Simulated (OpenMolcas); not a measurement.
# Sm³⁺ among point charges: CASSCF levels and susceptibility

How does a field of 6 point charges split the states of Sm³⁺, and what χT follows?

Method: state-averaged CASSCF, spin-orbit coupling by RASSI with atomic mean-field integrals. Code: OpenMolcas 26.06.

## Step 1: The system

- Species: Sm³⁺ (samarium, Z = 62, 59 electrons)
- Basis: ANO-RCC-VDZP [7s6p4d2f1g], 68 functions
- Scalar Hamiltonian: DKH2, point nucleus
- Inactive shells: 1s 2s 2p 3s 3p 3d 4s 4p 4d 5s 5p
- Active space: 5 electrons in 7 orbitals (4f)
- Some configurations of this space: 4f5
- Orbitals: optimised for the highest spin of each parity, averaged over all roots

The outer shells:

4f5
```
4f [↑ ][↑ ][↑ ][↑ ][↑ ][  ][  ]
```

The ion sits among 6 point charges of -1 e arranged as an octahedron (Oh), 2.73 Å from the ion.

The work runs as a chain of OpenMolcas steps in one folder; each step below is one input file. Labels, J, g values, rates, χT and fits are worked out afterwards by a script from the matrices that RASSI stores. The input lists half of the charges; inversion (Group=XYZ) makes the rest.

## Step 2: GATEWAY and SEWARD: basis and integrals

a.inp reads:

```
&GATEWAY
Coord
1

Sm 0.0 0.0 0.0
Basis=ANO-RCC-VDZP
Group=XYZ
NoMove
AngMom=0.0 0.0 0.0
AMFI
XField
3 Angstrom 0
2.730000 0.000000 0.000000 -1.000000
0.000000 2.730000 0.000000 -1.000000
0.000000 0.000000 2.730000 -1.000000
&SEWARD
```

On the command line:

```sh
$ OMP_NUM_THREADS=1 MOLCAS_MEM=2252 MOLCAS_PROJECT=a pymolcas a.inp > a.log
```

Standard output:

```text
Basis set label: SM.ANO-RCC...7S6P4D2F1G.

      Electronic valence basis set:
      ------------------
      Associated Effective Charge  62.000000 au
      Associated Actual Charge     62.000000 au
      Nuclear Model: Point charge

      Shell  nPrim  nBasis  Cartesian Spherical Contaminant
         s      25       7        X
         p      22       6        X
         d      15       4                 X
         f      11       2                 X
         g       4       1                 X
                  Relativistic Douglas-Kroll-Hess integrals:
                    - DKH order of Hamiltonian: 2
                    - DKH order of Properties : 0
                  Atomic mean-field integrals
```

## Step 3: Reference wave functions, sextets of odd parity, 21 roots

a.inp reads:

```
&RASSCF
FileOrb=start.orb
Symmetry=2
Spin=6
nActEl=5 0 0
Inactive=15 12
Ras2=0 7
CIRoot=21 21 1
SDav=21
CIMx=300
Iter=120 100
PrWF=0.3
OrbListing=Nothing
MaxOrb=0
>>> COPY $Project.JobIph JOB001
```

start.orb holds the contracted functions of the basis, ordered by shell, or the orbitals of the step before.

Standard output:

```text
Wave function specifications:
      -----------------------------

      Number of closed shell electrons          54
      Number of electrons in active shells       5
      Max number of holes in RAS1 space          0
      Max nr of electrons in RAS3 space          0
      Number of inactive orbitals               27
      Number of active orbitals                  7
      Number of secondary orbitals              34
      Spin quantum number                      2.5
      State symmetry                             2
Orbital specifications:
      -----------------------

      Symmetry species                           1   2
                                                ag  au
      Frozen orbitals                            0   0
      Inactive orbitals                         15  12
      Active orbitals                            0   7
      RAS1 orbitals                              0   0
      RAS2 orbitals                              0   7
      RAS3 orbitals                              0   0
      Secondary orbitals                        21  13
      Deleted orbitals                           0   0
      Number of basis functions                 36  32
      Number of CSFs                            21
      Number of root(s) required                21
      Iter CI   SX   CI       RASSCF       Energy    max ROT     max BLB   max BLB  Level Ln srch  Step   QN
          iter iter root      energy       change     param      element    value   shift minimum  type update
 Nr of preliminary CI iterations:   1
      Total energies have been shifted. Add               -10000.00 au
        1   1    7    0  -420.44305927    0.00E+00  -9.35E-02   10  23 2 -2.51E-01*  0.00   0.00    SX    NO
        2   1    7    0  -420.52043934   -7.74E-02* -6.95E-02   11  24 1  1.36E-01*  0.30   0.00    SX    NO
        3   1    7    0  -420.54568467   -2.52E-02* -4.52E-02    9  25 2  8.32E-02*  0.05   0.00    SX    NO
        4   1    7    0  -420.55192803   -6.24E-03*  3.39E-02   13  26 1  5.88E-02*  0.22   0.00    SX    NO
        5   1    7    0  -420.55649703   -4.57E-03*  1.28E-02   13  26 1 -4.26E-02*  0.10   0.59    LS   YES
        6   1    6    0  -420.56059422   -4.10E-03* -1.04E-03    9  25 2  4.31E-03*  0.14   1.08    QN   YES
        7   1    5    0  -420.56061598   -2.18E-05* -6.85E-04   16  22 2  2.27E-04*  0.15   0.99    QN   YES
        8   1    5    0  -420.56061613   -1.52E-07* -2.91E-04   16  22 2 -1.67E-04*  0.15   0.58    LS   YES
        9   1    4    0  -420.56061631   -1.82E-07*  1.29E-05   10  23 2  4.09E-05   0.15   1.00    QN   YES
       10   1    3    0  -420.56061631   -3.99E-09   5.69E-06   12  16 2  7.24E-06   0.15   1.23    QN   YES
      Convergence after 10 iterations
       11   1    3    0  -420.56061631   -2.18E-10   5.69E-06   12  16 2  1.08E-06   0.15   1.23    QN   YES
      Natural orbitals and occupation numbers for root  1
      sym 2:   0.358620   0.358620   0.953610   0.953610   0.687769   0.687769   1.000000
      Natural orbitals and occupation numbers for root  2
      sym 2:   1.000000   0.953608   0.953608   0.358626   0.687766   0.687766   0.358626
      Natural orbitals and occupation numbers for root  3
      sym 2:   0.356962   0.952284   0.690754   1.000000   0.356962   0.952284   0.690754
::    RASSCF root number  1 Total energy: -10420.59158009
::    RASSCF root number  2 Total energy: -10420.59158009
::    RASSCF root number  3 Total energy: -10420.59158009
::    RASSCF root number  4 Total energy: -10420.59149227
::    RASSCF root number  5 Total energy: -10420.59149227
::    RASSCF root number  6 Total energy: -10420.59116816
::    RASSCF root number  7 Total energy: -10420.59116816
::    RASSCF root number  8 Total energy: -10420.59116816
::    RASSCF root number  9 Total energy: -10420.59097477
::    RASSCF root number 10 Total energy: -10420.59097477
::    RASSCF root number 11 Total energy: -10420.59097477
::    RASSCF root number 12 Total energy: -10420.56073740
::    RASSCF root number 13 Total energy: -10420.56064470
::    RASSCF root number 14 Total energy: -10420.56064470
::    RASSCF root number 15 Total energy: -10420.56064470
::    RASSCF root number 16 Total energy: -10420.56053815
::    RASSCF root number 17 Total energy: -10420.56053815
::    RASSCF root number 18 Total energy: -10420.56053815
::    RASSCF root number 19 Total energy: -10420.44816769
::    RASSCF root number 20 Total energy: -10420.44816769
::    RASSCF root number 21 Total energy: -10420.44816769
```

## Step 4: Reference wave functions, quartets of odd parity, 162 roots

a.inp reads:

```
&RASSCF
FileOrb=start.orb
Symmetry=2
Spin=4
nActEl=5 0 0
Inactive=15 12
Ras2=0 7
CIRoot=162 162 1
SDav=224
CIMx=300
Iter=120 100
PrWF=0.3
OrbListing=Nothing
MaxOrb=0
CIOnly
>>> COPY $Project.JobIph JOB002
```

On the command line:

```sh
$ OMP_NUM_THREADS=1 MOLCAS_MEM=2252 MOLCAS_PROJECT=a pymolcas a.inp > a.log
```

Standard output:

```text
Wave function specifications:
      -----------------------------

      Number of closed shell electrons          54
      Number of electrons in active shells       5
      Max number of holes in RAS1 space          0
      Max nr of electrons in RAS3 space          0
      Number of inactive orbitals               27
      Number of active orbitals                  7
      Number of secondary orbitals              34
      Spin quantum number                      1.5
      State symmetry                             2
Orbital specifications:
      -----------------------

      Symmetry species                           1   2
                                                ag  au
      Frozen orbitals                            0   0
      Inactive orbitals                         15  12
      Active orbitals                            0   7
      RAS1 orbitals                              0   0
      RAS2 orbitals                              0   7
      RAS3 orbitals                              0   0
      Secondary orbitals                        21  13
      Deleted orbitals                           0   0
      Number of basis functions                 36  32
      Number of CSFs                           224
      Number of root(s) required               162
      Iter CI   SX   CI       RASSCF       Energy    max ROT     max BLB   max BLB  Level Ln srch  Step   QN
          iter iter root      energy       change     param      element    value   shift minimum  type update
 Nr of preliminary CI iterations:   1
        1   1    0    0-10420.43607525    0.00E+00   0.00E+00   19  32 2 -8.11E-03*  0.00   0.00    SX    NO
      Natural orbitals and occupation numbers for root  1
      sym 2:   0.603353   0.959850   0.743363   0.603353   0.743363   0.743363   0.603353
      Natural orbitals and occupation numbers for root  2
      sym 2:   0.596050   0.594216   0.867107   0.919409   0.573168   0.702524   0.747526
      Natural orbitals and occupation numbers for root  3
      sym 2:   0.570410   0.923551   0.760065   0.600504   0.863780   0.697936   0.583755
::    RASSCF root number  1 Total energy: -10420.48948005
::    RASSCF root number  2 Total energy: -10420.48942320
::    RASSCF root number  3 Total energy: -10420.48942320
::    RASSCF root number  4 Total energy: -10420.48942320
::    RASSCF root number  5 Total energy: -10420.48935146
::    RASSCF root number  6 Total energy: -10420.48935146
::    RASSCF root number  7 Total energy: -10420.48935146
::    RASSCF root number  8 Total energy: -10420.48907360
::    RASSCF root number  9 Total energy: -10420.48893275
::    RASSCF root number 10 Total energy: -10420.48893275
::    RASSCF root number 11 Total energy: -10420.48893275
::    RASSCF root number 12 Total energy: -10420.48888952
::    RASSCF root number 13 Total energy: -10420.48888952
::    RASSCF root number 14 Total energy: -10420.48811005
::    RASSCF root number 15 Total energy: -10420.48796834
::    RASSCF root number 16 Total energy: -10420.48796834
::    RASSCF root number 17 Total energy: -10420.48796834
::    RASSCF root number 18 Total energy: -10420.48786711
::    RASSCF root number 19 Total energy: -10420.48786711
::    RASSCF root number 20 Total energy: -10420.48786711
::    RASSCF root number 21 Total energy: -10420.48785600
::    RASSCF root number 22 Total energy: -10420.48781593
::    RASSCF root number 23 Total energy: -10420.48781593
::    RASSCF root number 24 Total energy: -10420.48781593
::    RASSCF root number 25 Total energy: -10420.48776977
::    RASSCF root number 26 Total energy: -10420.48776977
::    RASSCF root number 27 Total energy: -10420.48776977
::    RASSCF root number 28 Total energy: -10420.48763787
::    RASSCF root number 29 Total energy: -10420.48756598
::    RASSCF root number 30 Total energy: -10420.48756598
```

CIOnly: the orbitals of an earlier block are kept, and only the CI is solved.

## Step 5: CASSCF: doublets of odd parity, 162 roots

a.inp reads:

```
&RASSCF
FileOrb=start.orb
Symmetry=2
Spin=2
nActEl=5 0 0
Inactive=15 12
Ras2=0 7
CIRoot=162 162 1
SDav=490
CIMx=300
Iter=120 100
PrWF=0.3
OrbListing=Nothing
MaxOrb=0
CIOnly
>>> COPY $Project.JobIph JOB003
```

Standard output:

```text
Wave function specifications:
      -----------------------------

      Number of closed shell electrons          54
      Number of electrons in active shells       5
      Max number of holes in RAS1 space          0
      Max nr of electrons in RAS3 space          0
      Number of inactive orbitals               27
      Number of active orbitals                  7
      Number of secondary orbitals              34
      Spin quantum number                      0.5
      State symmetry                             2
Orbital specifications:
      -----------------------

      Symmetry species                           1   2
                                                ag  au
      Frozen orbitals                            0   0
      Inactive orbitals                         15  12
      Active orbitals                            0   7
      RAS1 orbitals                              0   0
      RAS2 orbitals                              0   7
      RAS3 orbitals                              0   0
      Secondary orbitals                        21  13
      Deleted orbitals                           0   0
      Number of basis functions                 36  32
      Number of CSFs                           490
      Number of root(s) required               162
      Iter CI   SX   CI       RASSCF       Energy    max ROT     max BLB   max BLB  Level Ln srch  Step   QN
          iter iter root      energy       change     param      element    value   shift minimum  type update
 Nr of preliminary CI iterations:   1
        1   1    0    0-10420.40485909    0.00E+00   0.00E+00   19  32 2 -1.03E-02*  0.00   0.00    SX    NO
      Natural orbitals and occupation numbers for root  1
      sym 2:   0.479468   0.822619   0.741172   0.965658   0.756518   0.599836   0.634729
      Natural orbitals and occupation numbers for root  2
      sym 2:   0.807737   0.961913   0.772735   0.674058   0.611612   0.685091   0.486854
      Natural orbitals and occupation numbers for root  3
      sym 2:   0.478644   0.599242   0.749393   0.965912   0.824357   0.745541   0.636910
::    RASSCF root number  1 Total energy: -10420.43819318
::    RASSCF root number  2 Total energy: -10420.43819318
::    RASSCF root number  3 Total energy: -10420.43819318
::    RASSCF root number  4 Total energy: -10420.43816891
::    RASSCF root number  5 Total energy: -10420.43816891
::    RASSCF root number  6 Total energy: -10420.43806008
::    RASSCF root number  7 Total energy: -10420.43806008
::    RASSCF root number  8 Total energy: -10420.43806008
::    RASSCF root number  9 Total energy: -10420.43799307
::    RASSCF root number 10 Total energy: -10420.43799307
::    RASSCF root number 11 Total energy: -10420.43799307
::    RASSCF root number 12 Total energy: -10420.43765176
::    RASSCF root number 13 Total energy: -10420.43765176
::    RASSCF root number 14 Total energy: -10420.43764739
::    RASSCF root number 15 Total energy: -10420.43764739
::    RASSCF root number 16 Total energy: -10420.43764739
::    RASSCF root number 17 Total energy: -10420.43763932
::    RASSCF root number 18 Total energy: -10420.43139624
::    RASSCF root number 19 Total energy: -10420.43139624
::    RASSCF root number 20 Total energy: -10420.43139624
::    RASSCF root number 21 Total energy: -10420.43127795
::    RASSCF root number 22 Total energy: -10420.43127795
::    RASSCF root number 23 Total energy: -10420.43121177
::    RASSCF root number 24 Total energy: -10420.43121177
::    RASSCF root number 25 Total energy: -10420.43121177
::    RASSCF root number 26 Total energy: -10420.43109903
::    RASSCF root number 27 Total energy: -10420.43068816
::    RASSCF root number 28 Total energy: -10420.43068816
::    RASSCF root number 29 Total energy: -10420.43068816
::    RASSCF root number 30 Total energy: -10420.43065191
```

CIOnly: the orbitals of an earlier block are kept, and only the CI is solved.

[end of part 1 of 2]

The OpenMolcas run behind this took 81 s of wall time on one thread of Arm Neoverse V1. The host was shared with other jobs.
